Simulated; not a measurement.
# Li3Bi: a listed cell, distorted in several ways, part 2 of 2

How do energy, forces, pressure and gap of Li3Bi change under moves of single atoms, further strains and shifts, distortions that keep the symmetry, other functionals? Each case is one self-consistent run.

DFT PBEsol, scalar-relativistic, plane waves, PAW. The steps go on from the part before.

## 6. A change within the space group

What differs from the listed cell: strain xx, yy, zz, yz, xz, xy = +2.3, +2.3, +2.3, +0.0, +0.0, +0.0 %.

Contents of input.yaml:

```yaml
crystal:
  lattice:
    - [0.0, 3.4223422472, 3.4223422472]
    - [3.4223422472, 0.0, 3.4223422472]
    - [3.4223422472, 3.4223422472, 0.0]
  atoms:
    - { symbol: Li, position: [0.75, 0.75, 0.75] }
    - { symbol: Li, position: [0.5, 0.5, 0.5] }
    - { symbol: Li, position: [0.25, 0.25, 0.25] }
    - { symbol: Bi, position: [0.0, 0.0, 0.0] }
basis:
  ecutwfc: 420
kpoints:
  mp_grid: { grid: [10, 10, 10] }
hamiltonian:
  xc: pbesol
scf:
  occupations: { method: gaussian, width: 0.05 }
output:
  forces: true
  stress: true
  eigenvalues: true
```

The program printed:

```text
Warning: RAYON_NUM_THREADS=1 ignored (pool sized by the plan → 1); use --threads N
Engine: dft, aarch64-unknown-linux-gnu
Pseudopotentials: kind: paw
Pseudopotential: Li, paw, valence charge 3, recommended cutoff 420 eV (normal), Li.paw
Pseudopotential: Bi, paw, valence charge 15, recommended cutoff 420 eV (normal), Bi.paw
Functional definition: PBEsol
  exchange = pbesol_x
  correlation = pbesol_c
Crystal: 4 atoms, lattice volume = 80.168 Å³
Basis set: ecut = 420 eV, 1471 PW (Γ), exchange–correlation on 72×72×72 points (8 copies of the dense FFT grid, shifted against one another)
Bands: 16, of which v1, the nominal top of the filled ones, is band 12 counted from 1 (11 counted from 0)
Symmetry: 48 space group operations
Space group: Fm-3m (ITA 225), of the structure as read, at distance tolerance 4.3e-5 Å
k-points: 47 of 1000
Non-local potential: Li, projectors of the file, l = 0: 3, l = 1: 2, l = 2: 1
Non-local potential: Bi, projectors of the file, l = 0: 2, l = 1: 2, l = 2: 2, l = 3: 2
PAW form: soft (Blöchl's): semilocal exchange-correlation on the pseudo side does not see the compensation charge
PAW frozen core: Bi, regenerated for the run's functional, and the local potential with it (the file was generated under x = pbe(κ = 0.804, μ = 0.2195149727645171), c = pbe(β = 0.06672455060314922))
PAW one-centre angular grid: Li, 110 points (default); XC on 64 Gauss nodes
PAW one-centre angular grid: Bi, 590 points (default); XC on 64 Gauss nodes
Initial density: superposition of atomic densities (neutral atoms: chi_scale 0, normalization atom), corrected by the library's trained network
Initial wavefunctions: pseudopotential atomic-orbital guess
Functional: x = pbesol(κ = 0.804, μ = 0.12345679012345678), c = pbesol(β = 0.046)
SCF iter   1: F=—  HF=-12853.223137 eV  |F-HF|=—  |Δ(HF+E_count)|=         —  Δρ=1.93e-3  dr2=3.92e-3  ethr=1.77e-3  ⟨swp⟩=5.5  Hψ=3451  notcnv=0
preconditioner: auto → none  [insulator: Δε(μ)=0.346 eV  Ē_g=7.323 eV  σ=0.050 eV  W_gap=1.00  n_scr=14 (ndim 8)  ℏωp=11.7 eV  f_vac=0.000  D(μ)=0.00/eV (n_scr^D=0)  ε∞_Penn≈3.6]
SCF iter   2: F=—  HF=-12853.219961 eV  |F-HF|=—  |Δ(HF+E_count)|=   3.18e-3  Δρ=7.36e-4  dr2=4.81e-4  ethr=1.63e-5  ⟨swp⟩=2.7  Hψ=1619  notcnv=0
SCF iter   3: F=—  HF=-12853.219759 eV  |F-HF|=—  |Δ(HF+E_count)|=   2.02e-4  Δρ=1.84e-4  dr2=5.37e-5  ethr=2.01e-6  ⟨swp⟩=2.0  Hψ=1316  notcnv=0
SCF iter   4: F=—  HF=-12853.219789 eV  |F-HF|=—  |Δ(HF+E_count)|=   3.01e-5  Δρ=2.51e-4  dr2=1.31e-4  ethr=2.24e-7  ⟨swp⟩=2.6  Hψ=1210  notcnv=0
SCF iter   5: F=—  HF=-12853.219733 eV  |F-HF|=—  |Δ(HF+E_count)|=   5.54e-5  Δρ=1.21e-5  dr2=2.82e-7  ethr=2.24e-7  ⟨swp⟩=2.0  Hψ=1176  notcnv=0
SCF iter   6: F=-12853.219733 eV  HF=-12853.219733 eV  |F-HF|=1.78e-9  |Δ(HF+E_count)|=   2.12e-8  Δρ=2.08e-6  dr2=3.64e-9  ethr=4.17e-10  ⟨swp⟩=7.2  Hψ=3662  notcnv=0
SCF 1 converged in 6 iterations: F = -12853.219733 eV  dr2 = 3.64e-9
SCF converged after 6 iterations
Free energy (F): -12853.219733 eV
Harris-Foulkes:  -12853.219733 eV  (|F-HF|=1.78e-9)
Internal energy: -12853.219733 eV  (E = F + TS)
E sigma→0 (E₀):  -12853.219733 eV
Fermi energy:    5.581578 eV
--- Per-component energies (eV) ---
  E_band       = -396.503358
  E_kinetic    = 368.759725
  E_local      = -2103.206271  (includes V_loc(G=0)·N_el)
  E_nonlocal   = 459.945910
  E_hartree    = 692.826731
  E_xc         = -180.938831
  E_vxc        = -184.208746  (∫ρ·V_xc dr)
  E_paw        = -10569.360394  (= ΣΔE_a)
  E_vpaw       = -323.444998  (= ΣTr[D̂ρ^β])
  E_aug_tail   = -0.000420  (compensation charges beyond the density's cutoff)
  E_ewald      = -1521.335935
  E_core_change = 0.089752  (= ΣΔE_core)
  E_smearing   = -0.000000  (= −TS)
  E_closure    = -0.000000  (closes the sum)
  Σ components = -12853.219733   (vs F -12853.219733, Δ=0.00e0)
--- Forces (eV/Å), atoms counted from 1 ---
  atom   1  Li     0.00000000     0.00000000    -0.00000000
  atom   2  Li     0.00000000    -0.00000000    -0.00000000
  atom   3  Li     0.00000000     0.00000000    -0.00000000
  atom   4  Bi    -0.00000000     0.00000000     0.00000000
  max |Σ_I F_I| component: 4.63e-17 eV/Å
--- Stress (GPa, compression-positive) ---
       -2.154318       0.000000      -0.000000
       -0.000000      -2.154318       0.000000
       -0.000000       0.000000      -2.154318
  P = ⅓ Tr σ = -2.1543 GPa (-21.543 kbar)
--- Band table (eV; the first three rows and the last of 47) ---
  k-point 0: bands = ["-41.1587", "-40.3817", "-40.3765", "-16.3909", "-16.3909", "-16.3909", "-16.3723", "-16.3723", "-5.1363", "5.3888", "5.3888", "5.3888", "6.0877", "8.3083", "8.3083", "8.3083"]
  k-point 1: bands = ["-41.1587", "-40.3816", "-40.3766", "-16.3906", "-16.3905", "-16.3905", "-16.3723", "-16.3723", "-5.1018", "4.5135", "5.3021", "5.3021", "6.6238", "8.4643", "8.4643", "8.7048"]
  k-point 2: bands = ["-41.1586", "-40.3812", "-40.3770", "-16.3898", "-16.3897", "-16.3897", "-16.3722", "-16.3722", "-5.0077", "3.4230", "5.1155", "5.1155", "6.8588", "8.4387", "8.4387", "9.5508"]
  k-point 46: bands = ["-41.1584", "-40.3794", "-40.3789", "-16.3885", "-16.3863", "-16.3839", "-16.3736", "-16.3707", "-4.5758", "2.5189", "2.8699", "3.0671", "7.2583", "8.9868", "9.4602", "10.7692"]
```

It took 4.5 s on 1 thread of an Arm CPU, shared host; peak memory 0.36 GiB.

## 7. One atom moved

What differs from the listed cell: atom 1 (Li) moved by 0.09 Å.

Contents of input.yaml:

```yaml
crystal:
  lattice:
    - [0.0, 3.3454961995, 3.3454961995]
    - [3.3454961995, 0.0, 3.3454961995]
    - [3.3454961995, 3.3454961995, 0.0]
  atoms:
    - { symbol: Li, position: [0.7652174736, 0.7314227857, 0.7600881896] }
    - { symbol: Li, position: [0.5, 0.5, 0.5] }
    - { symbol: Li, position: [0.25, 0.25, 0.25] }
    - { symbol: Bi, position: [0.0, 0.0, 0.0] }
basis:
  ecutwfc: 420
kpoints:
  mp_grid: { grid: [10, 10, 10] }
hamiltonian:
  xc: pbesol
scf:
  occupations: { method: gaussian, width: 0.05 }
output:
  forces: true
  stress: true
  eigenvalues: true
```

The program printed:

```text
Warning: RAYON_NUM_THREADS=1 ignored (pool sized by the plan → 1); use --threads N
[... 7 set-up lines as earlier in the session ...]
Crystal: 4 atoms, lattice volume = 74.888 Å³
Basis set: ecut = 420 eV, 1459 PW (Γ), exchange–correlation on 64×64×64 points (8 copies of the dense FFT grid, shifted against one another)
Bands: 16, of which v1, the nominal top of the filled ones, is band 12 counted from 1 (11 counted from 0)
Symmetry: 1 space group operations
Space group: P1 (ITA 1), of the structure as read, at distance tolerance 4.2e-5 Å
k-points: 504 of 1000 (time reversal used)
[... 9 set-up lines as earlier in the session ...]
SCF iter   1: F=—  HF=-12853.259739 eV  |F-HF|=—  |Δ(HF+E_count)|=         —  Δρ=2.21e-3  dr2=4.97e-3  ethr=1.77e-3  ⟨swp⟩=5.5  Hψ=36685  notcnv=0
preconditioner: auto → none  [insulator: Δε(μ)=0.310 eV  Ē_g=7.588 eV  σ=0.050 eV  W_gap=1.00  n_scr=14 (ndim 8)  ℏωp=12.1 eV  f_vac=0.000  D(μ)=0.00/eV (n_scr^D=0)  ε∞_Penn≈3.6]
SCF iter   2: F=—  HF=-12853.256093 eV  |F-HF|=—  |Δ(HF+E_count)|=   3.65e-3  Δρ=8.30e-4  dr2=5.63e-4  ethr=2.07e-5  ⟨swp⟩=2.6  Hψ=17165  notcnv=0
SCF iter   3: F=—  HF=-12853.255868 eV  |F-HF|=—  |Δ(HF+E_count)|=   2.25e-4  Δρ=1.85e-4  dr2=3.81e-5  ethr=2.35e-6  ⟨swp⟩=2.0  Hψ=14112  notcnv=0
SCF iter   4: F=—  HF=-12853.255882 eV  |F-HF|=—  |Δ(HF+E_count)|=   1.35e-5  Δρ=1.76e-4  dr2=6.19e-5  ethr=1.59e-7  ⟨swp⟩=2.7  Hψ=13018  notcnv=0
SCF iter   5: F=—  HF=-12853.255856 eV  |F-HF|=—  |Δ(HF+E_count)|=   2.59e-5  Δρ=1.05e-5  dr2=1.00e-7  ethr=1.59e-7  ⟨swp⟩=2.0  Hψ=12600  notcnv=0
SCF iter   6: F=-12853.255856 eV  HF=-12853.255856 eV  |F-HF|=5.85e-8  |Δ(HF+E_count)|=   6.41e-8  Δρ=6.77e-6  dr2=6.81e-8  ethr=4.17e-10  ⟨swp⟩=7.4  Hψ=39485  notcnv=0
SCF 1 converged in 6 iterations: F = -12853.255856 eV  dr2 = 6.81e-8
SCF converged after 6 iterations
Free energy (F): -12853.255856 eV
Harris-Foulkes:  -12853.255856 eV  (|F-HF|=5.85e-8)
Internal energy: -12853.255856 eV  (E = F + TS)
E sigma→0 (E₀):  -12853.255856 eV
Fermi energy:    6.226925 eV
--- Per-component energies (eV) ---
  E_band       = -383.140278
  E_kinetic    = 370.483626
  E_local      = -2048.239663  (includes V_loc(G=0)·N_el)
  E_nonlocal   = 459.895911
  E_hartree    = 671.687544
  E_xc         = -181.705586
  E_vxc        = -185.244722  (∫ρ·V_xc dr)
  E_paw        = -10569.393496  (= ΣΔE_a)
  E_vpaw       = -323.401822  (= ΣTr[D̂ρ^β])
  E_aug_tail   = -0.000431  (compensation charges beyond the density's cutoff)
  E_ewald      = -1556.073513
  E_core_change = 0.089752  (= ΣΔE_core)
  E_smearing   = -0.000000  (= −TS)
  E_closure    = -0.000000  (closes the sum)
  Σ components = -12853.255856   (vs F -12853.255856, Δ=0.00e0)
--- Forces (eV/Å), atoms counted from 1 ---
  atom   1  Li     0.06632464    -0.18987085     0.03106259
  atom   2  Li    -0.01465369     0.04653675    -0.00311889
  atom   3  Li    -0.00546337     0.01712837    -0.00181250
  atom   4  Bi    -0.04631500     0.12647959    -0.02620739
  max |Σ_I F_I| component: 2.74e-4 eV/Å
--- Stress (GPa, compression-positive) ---
       -0.455707      -0.017644      -0.073677
       -0.017644      -0.473454       0.014072
       -0.073677       0.014072      -0.453716
  P = ⅓ Tr σ = -0.4610 GPa (-4.610 kbar)
--- Band table (eV; the first three rows and the last of 504) ---
  k-point 0: bands = ["-40.4712", "-39.7084", "-39.7003", "-15.8462", "-15.8429", "-15.8396", "-15.8206", "-15.8202", "-4.7351", "5.9414", "6.0072", "6.0448", "7.0093", "8.9323", "8.9417", "8.9440"]
  k-point 1: bands = ["-40.4712", "-39.7082", "-39.7004", "-15.8457", "-15.8425", "-15.8392", "-15.8206", "-15.8201", "-4.6961", "5.1307", "5.8483", "5.9333", "7.4955", "9.0875", "9.1133", "9.4224"]
  k-point 2: bands = ["-40.4711", "-39.7078", "-39.7009", "-15.8445", "-15.8416", "-15.8381", "-15.8206", "-15.8199", "-4.5888", "3.9585", "5.6423", "5.7363", "7.6753", "9.0202", "9.1229", "10.3119"]
  k-point 503: bands = ["-40.4709", "-39.7062", "-39.7025", "-15.8415", "-15.8381", "-15.8361", "-15.8201", "-15.8193", "-4.2665", "2.1311", "5.2791", "5.3991", "7.6260", "8.0791", "8.2367", "11.3413"]
```

Wall time 66 s (1 thread of an Arm CPU, shared host); peak memory 0.85 GiB.

Sizes of the forces (eV/Å): Li1 0.20, Li2 0.05, Li3 0.02, Bi4 0.14.

## 8. Functional and cell changed: PBE

The change: strain xx, yy, zz, yz, xz, xy = +2.0, +2.0, +2.0, +0.0, +0.0, +0.0 %.

Contents of input.yaml:

```yaml
crystal:
  lattice:
    - [0.0, 3.4136439571, 3.4136439571]
    - [3.4136439571, 0.0, 3.4136439571]
    - [3.4136439571, 3.4136439571, 0.0]
  atoms:
    - { symbol: Li, position: [0.75, 0.75, 0.75] }
    - { symbol: Li, position: [0.5, 0.5, 0.5] }
    - { symbol: Li, position: [0.25, 0.25, 0.25] }
    - { symbol: Bi, position: [0.0, 0.0, 0.0] }
basis:
  ecutwfc: 420
kpoints:
  mp_grid: { grid: [10, 10, 10] }
hamiltonian:
  xc: pbe
scf:
  occupations: { method: gaussian, width: 0.05 }
output:
  forces: true
  stress: true
  eigenvalues: true
```

The program printed:

```text
Warning: RAYON_NUM_THREADS=1 ignored (pool sized by the plan → 1); use --threads N
[... 4 set-up lines as earlier in the session ...]
Functional definition: PBE
  parameter kappa = 0.804
  parameter beta = 0.06672455060314922
  exchange = pbe_x(kappa = kappa, mu = beta*pi^2/3)
  correlation = pbe_c(beta = beta)
Crystal: 4 atoms, lattice volume = 79.558 Å³
Basis set: ecut = 420 eV, 1471 PW (Γ), exchange–correlation on 72×72×72 points (8 copies of the dense FFT grid, shifted against one another)
Bands: 16, of which v1, the nominal top of the filled ones, is band 12 counted from 1 (11 counted from 0)
[... 2 set-up lines as earlier in the session ...]
k-points: 47 of 1000
[... 7 set-up lines as earlier in the session ...]
Functional: x = pbe(κ = 0.804, μ = 0.2195149727645171), c = pbe(β = 0.06672455060314922)
SCF iter   1: F=—  HF=-13012.785829 eV  |F-HF|=—  |Δ(HF+E_count)|=         —  Δρ=1.86e-3  dr2=6.37e-3  ethr=1.77e-3  ⟨swp⟩=5.5  Hψ=3453  notcnv=0
preconditioner: auto → none  [insulator: Δε(μ)=0.318 eV  Ē_g=7.328 eV  σ=0.050 eV  W_gap=1.00  n_scr=14 (ndim 8)  ℏωp=11.8 eV  f_vac=0.000  D(μ)=0.00/eV (n_scr^D=0)  ε∞_Penn≈3.6]
SCF iter   2: F=—  HF=-13012.782471 eV  |F-HF|=—  |Δ(HF+E_count)|=   3.36e-3  Δρ=6.06e-4  dr2=5.39e-4  ethr=2.65e-5  ⟨swp⟩=2.0  Hψ=1283  notcnv=0
SCF iter   3: F=—  HF=-13012.782411 eV  |F-HF|=—  |Δ(HF+E_count)|=   6.08e-5  Δρ=1.71e-4  dr2=3.94e-5  ethr=2.25e-6  ⟨swp⟩=2.0  Hψ=933  notcnv=0
SCF iter   4: F=—  HF=-13012.782445 eV  |F-HF|=—  |Δ(HF+E_count)|=   3.40e-5  Δρ=1.88e-4  dr2=6.75e-5  ethr=1.64e-7  ⟨swp⟩=2.5  Hψ=1202  notcnv=0
SCF iter   5: F=—  HF=-13012.782417 eV  |F-HF|=—  |Δ(HF+E_count)|=   2.78e-5  Δρ=3.29e-5  dr2=2.53e-6  ethr=1.64e-7  ⟨swp⟩=2.0  Hψ=1175  notcnv=0
SCF iter   6: F=-13012.782416 eV  HF=-13012.782416 eV  |F-HF|=1.24e-8  |Δ(HF+E_count)|=   9.27e-7  Δρ=2.61e-6  dr2=1.27e-8  ethr=4.17e-10  ⟨swp⟩=5.4  Hψ=4218  notcnv=0
SCF 1 converged in 6 iterations: F = -13012.782416 eV  dr2 = 1.27e-8
SCF converged after 6 iterations
Free energy (F): -13012.782416 eV
Harris-Foulkes:  -13012.782416 eV  (|F-HF|=1.24e-8)
Internal energy: -13012.782416 eV  (E = F + TS)
E sigma→0 (E₀):  -13012.782416 eV
Fermi energy:    5.737038 eV
--- Per-component energies (eV) ---
  E_band       = -397.209734
  E_kinetic    = 368.669464
  E_local      = -2094.995800  (includes V_loc(G=0)·N_el)
  E_nonlocal   = 457.846332
  E_hartree    = 690.735364
  E_xc         = -182.516309
  E_vxc        = -184.853602  (∫ρ·V_xc dr)
  E_paw        = -10727.308655  (= ΣΔE_a)
  E_vpaw       = -325.351057  (= ΣTr[D̂ρ^β])
  E_aug_tail   = -0.000368  (compensation charges beyond the density's cutoff)
  E_ewald      = -1525.212444
  E_smearing   = -0.000000  (= −TS)
  E_closure    = -0.000000  (closes the sum)
  Σ components = -13012.782416   (vs F -13012.782416, Δ=0.00e0)
--- Forces (eV/Å), atoms counted from 1 ---
  atom   1  Li    -0.00000000    -0.00000000    -0.00000000
  atom   2  Li     0.00000000    -0.00000000    -0.00000000
  atom   3  Li     0.00000000    -0.00000000     0.00000000
  atom   4  Bi    -0.00000000     0.00000000     0.00000000
  max |Σ_I F_I| component: 1.97e-17 eV/Å
--- Stress (GPa, compression-positive) ---
       -1.190161       0.000000       0.000000
       -0.000000      -1.190161       0.000000
        0.000000      -0.000000      -1.190161
  P = ⅓ Tr σ = -1.1902 GPa (-11.902 kbar)
--- Band table (eV; the first three rows and the last of 47) ---
  k-point 0: bands = ["-41.6374", "-40.8667", "-40.8616", "-16.2912", "-16.2912", "-16.2912", "-16.2724", "-16.2724", "-4.9766", "5.5488", "5.5488", "5.5488", "6.2809", "8.4638", "8.4638", "8.4638"]
  k-point 1: bands = ["-41.6373", "-40.8666", "-40.8617", "-16.2910", "-16.2909", "-16.2909", "-16.2724", "-16.2724", "-4.9413", "4.6716", "5.4609", "5.4609", "6.8104", "8.6217", "8.6217", "8.8693"]
  k-point 2: bands = ["-41.6373", "-40.8662", "-40.8621", "-16.2901", "-16.2901", "-16.2901", "-16.2723", "-16.2723", "-4.8448", "3.5705", "5.2724", "5.2724", "7.0385", "8.5934", "8.5934", "9.7253"]
  k-point 46: bands = ["-41.6371", "-40.8645", "-40.8639", "-16.2888", "-16.2866", "-16.2841", "-16.2737", "-16.2707", "-4.4003", "2.6522", "3.0056", "3.2035", "7.4186", "9.1568", "9.6226", "10.9369"]
```

Wall time 3.9 s (1 thread of an Arm CPU, shared host); peak memory 0.36 GiB.

## 9. A change within the space group

What differs from the listed cell: strain xx, yy, zz, yz, xz, xy = -3.6, -3.6, -3.6, +0.0, +0.0, +0.0 %.

input.yaml: that of step 8 with these lines changed.

```diff
@@ -2,5 +2,5 @@
   lattice:
-    - [0.0, 3.4136439571, 3.4136439571]
-    - [3.4136439571, 0.0, 3.4136439571]
-    - [3.4136439571, 3.4136439571, 0.0]
+    - [0.0, 3.224489602, 3.224489602]
+    - [3.224489602, 0.0, 3.224489602]
+    - [3.224489602, 3.224489602, 0.0]
   atoms:
@@ -15,3 +15,3 @@
 hamiltonian:
-  xc: pbe
+  xc: pbesol
 scf:
```

The program printed:

```text
Warning: RAYON_NUM_THREADS=1 ignored (pool sized by the plan → 1); use --threads N
[... 7 set-up lines as earlier in the session ...]
Crystal: 4 atoms, lattice volume = 67.052 Å³
Basis set: ecut = 420 eV, 1363 PW (Γ), exchange–correlation on 64×64×64 points (8 copies of the dense FFT grid, shifted against one another)
Bands: 16, of which v1, the nominal top of the filled ones, is band 12 counted from 1 (11 counted from 0)
[... 1 set-up line as earlier in the session ...]
Space group: Fm-3m (ITA 225), of the structure as read, at distance tolerance 4.1e-5 Å
k-points: 47 of 1000
[... 9 set-up lines as earlier in the session ...]
SCF iter   1: F=—  HF=-12853.207962 eV  |F-HF|=—  |Δ(HF+E_count)|=         —  Δρ=2.47e-3  dr2=5.42e-3  ethr=1.77e-3  ⟨swp⟩=5.4  Hψ=3409  notcnv=0
preconditioner: auto → none  [insulator: Δε(μ)=0.402 eV  Ē_g=8.053 eV  σ=0.050 eV  W_gap=1.00  n_scr=14 (ndim 8)  ℏωp=12.8 eV  f_vac=0.000  D(μ)=0.00/eV (n_scr^D=0)  ε∞_Penn≈3.5]
SCF iter   2: F=—  HF=-12853.204323 eV  |F-HF|=—  |Δ(HF+E_count)|=   3.64e-3  Δρ=8.94e-4  dr2=4.77e-4  ethr=2.26e-5  ⟨swp⟩=2.4  Hψ=1542  notcnv=0
SCF iter   3: F=—  HF=-12853.204087 eV  |F-HF|=—  |Δ(HF+E_count)|=   2.36e-4  Δρ=1.81e-4  dr2=1.20e-5  ethr=1.99e-6  ⟨swp⟩=2.0  Hψ=1309  notcnv=0
SCF iter   4: F=—  HF=-12853.204083 eV  |F-HF|=—  |Δ(HF+E_count)|=   3.32e-6  Δρ=4.79e-5  dr2=2.31e-6  ethr=5.00e-8  ⟨swp⟩=2.0  Hψ=1316  notcnv=0
SCF iter   5: F=—  HF=-12853.204083 eV  |F-HF|=—  |Δ(HF+E_count)|=   3.99e-7  Δρ=1.70e-5  dr2=3.53e-7  ethr=9.62e-9  ⟨swp⟩=2.0  Hψ=1175  notcnv=0
SCF iter   6: F=-12853.204083 eV  HF=-12853.204083 eV  |F-HF|=1.96e-9  |Δ(HF+E_count)|=   1.24e-7  Δρ=2.33e-6  dr2=3.91e-9  ethr=4.17e-10  ⟨swp⟩=6.6  Hψ=3344  notcnv=0
SCF 1 converged in 6 iterations: F = -12853.204083 eV  dr2 = 3.91e-9
SCF converged after 6 iterations
Free energy (F): -12853.204083 eV
Harris-Foulkes:  -12853.204083 eV  (|F-HF|=1.96e-9)
Internal energy: -12853.204083 eV  (E = F + TS)
E sigma→0 (E₀):  -12853.204083 eV
Fermi energy:    7.325161 eV
--- Per-component energies (eV) ---
  E_band       = -359.762317
  E_kinetic    = 373.552944
  E_local      = -1956.229137  (includes V_loc(G=0)·N_el)
  E_nonlocal   = 459.812758
  E_hartree    = 636.715730
  E_xc         = -183.040125
  E_vxc        = -187.043547  (∫ρ·V_xc dr)
  E_paw        = -10569.421440  (= ΣΔE_a)
  E_vpaw       = -323.284227  (= ΣTr[D̂ρ^β])
  E_aug_tail   = -0.000418  (compensation charges beyond the density's cutoff)
  E_ewald      = -1614.684147
  E_core_change = 0.089752  (= ΣΔE_core)
  E_smearing   = -0.000000  (= −TS)
  E_closure    = 0.000000  (closes the sum)
  Σ components = -12853.204083   (vs F -12853.204083, Δ=0.00e0)
--- Forces (eV/Å), atoms counted from 1 ---
  atom   1  Li     0.00000000    -0.00000000     0.00000000
  atom   2  Li     0.00000000    -0.00000000    -0.00000000
  atom   3  Li     0.00000000    -0.00000000     0.00000000
  atom   4  Bi    -0.00000000     0.00000000     0.00000000
  max |Σ_I F_I| component: 1.39e-17 eV/Å
--- Stress (GPa, compression-positive) ---
        3.317763       0.000000      -0.000000
        0.000000       3.317763       0.000000
       -0.000000      -0.000000       3.317763
  P = ⅓ Tr σ = 3.3178 GPa (33.178 kbar)
--- Band table (eV; the first three rows and the last of 47) ---
  k-point 0: bands = ["-39.2817", "-38.5521", "-38.5408", "-14.8843", "-14.8843", "-14.8843", "-14.8548", "-14.8548", "-4.0326", "7.0937", "7.0937", "7.0937", "8.6858", "10.0395", "10.0395", "10.0395"]
  k-point 1: bands = ["-39.2816", "-38.5519", "-38.5411", "-14.8835", "-14.8835", "-14.8835", "-14.8548", "-14.8548", "-3.9860", "6.1806", "6.9775", "6.9775", "9.0516", "10.2463", "10.2463", "10.6933"]
  k-point 2: bands = ["-39.2814", "-38.5511", "-38.5419", "-14.8817", "-14.8817", "-14.8816", "-14.8547", "-14.8547", "-3.8571", "4.8839", "6.7365", "6.7365", "9.1247", "10.2344", "10.2344", "11.5158"]
  k-point 46: bands = ["-39.2807", "-38.5473", "-38.5461", "-14.8784", "-14.8740", "-14.8691", "-14.8579", "-14.8514", "-3.2303", "3.6989", "4.0721", "4.2882", "9.1536", "11.2062", "11.5376", "12.9341"]
```

Wall time 3.2 s (1 thread of an Arm CPU, shared host); peak memory 0.34 GiB.

## 10. All points side by side

This closing draws on all 2 parts.

| step | case | energy (meV/atom) | pressure (GPa) | largest force (eV/Å) | gap on the mesh (eV) |
| --- | --- | --- | --- | --- | --- |
| 2 | a change within the space group | +0.0 | -2.1 | 0.00 | 0.38 |
| 3 | a distortion that keeps the symmetry | -10.9 | -0.5 | 0.00 | 0.40 |
| 4 | a distortion that keeps the symmetry | +17.3 | -3.1 | 0.00 | 0.36 |
| 5 | a distortion of lower symmetry | -0.6 | -1.8 | 0.14 | 0.35 |
| 6 | a change within the space group | +0.3 | -2.2 | 0.00 | 0.38 |
| 7 | one atom moved | -8.7 | -0.5 | 0.20 | 0.34 |
| 8 | functional and cell changed: PBE | n/a | -1.2 | 0.00 | 0.37 |
| 9 | a change within the space group | +4.2 | 3.3 | 0.00 | 0.44 |

Energies are counted from step 2, with the smearing taken to zero. Other atoms or functionals have another zero of energy (n/a). 

What this shows: Among the distorted cells of the listed formula and level the largest force, 0.20 eV/Å, acts on Li1 in step 7. The pressure is 3.3 GPa in the smallest cell and -3.1 GPa in the largest; between them shape and moved atoms count too. Among the distorted cells of the listed formula and level the gap runs from 0.34 eV to 0.44 eV. Spin-orbit coupling is left out, which matters for the bands of Bi.

These are semilocal Kohn-Sham gaps, which aren't the measured quantity. Such gaps usually fall short of the measured ones; spin-orbit coupling, left out here, narrows gaps with Bi, so the two errors partly cancel.
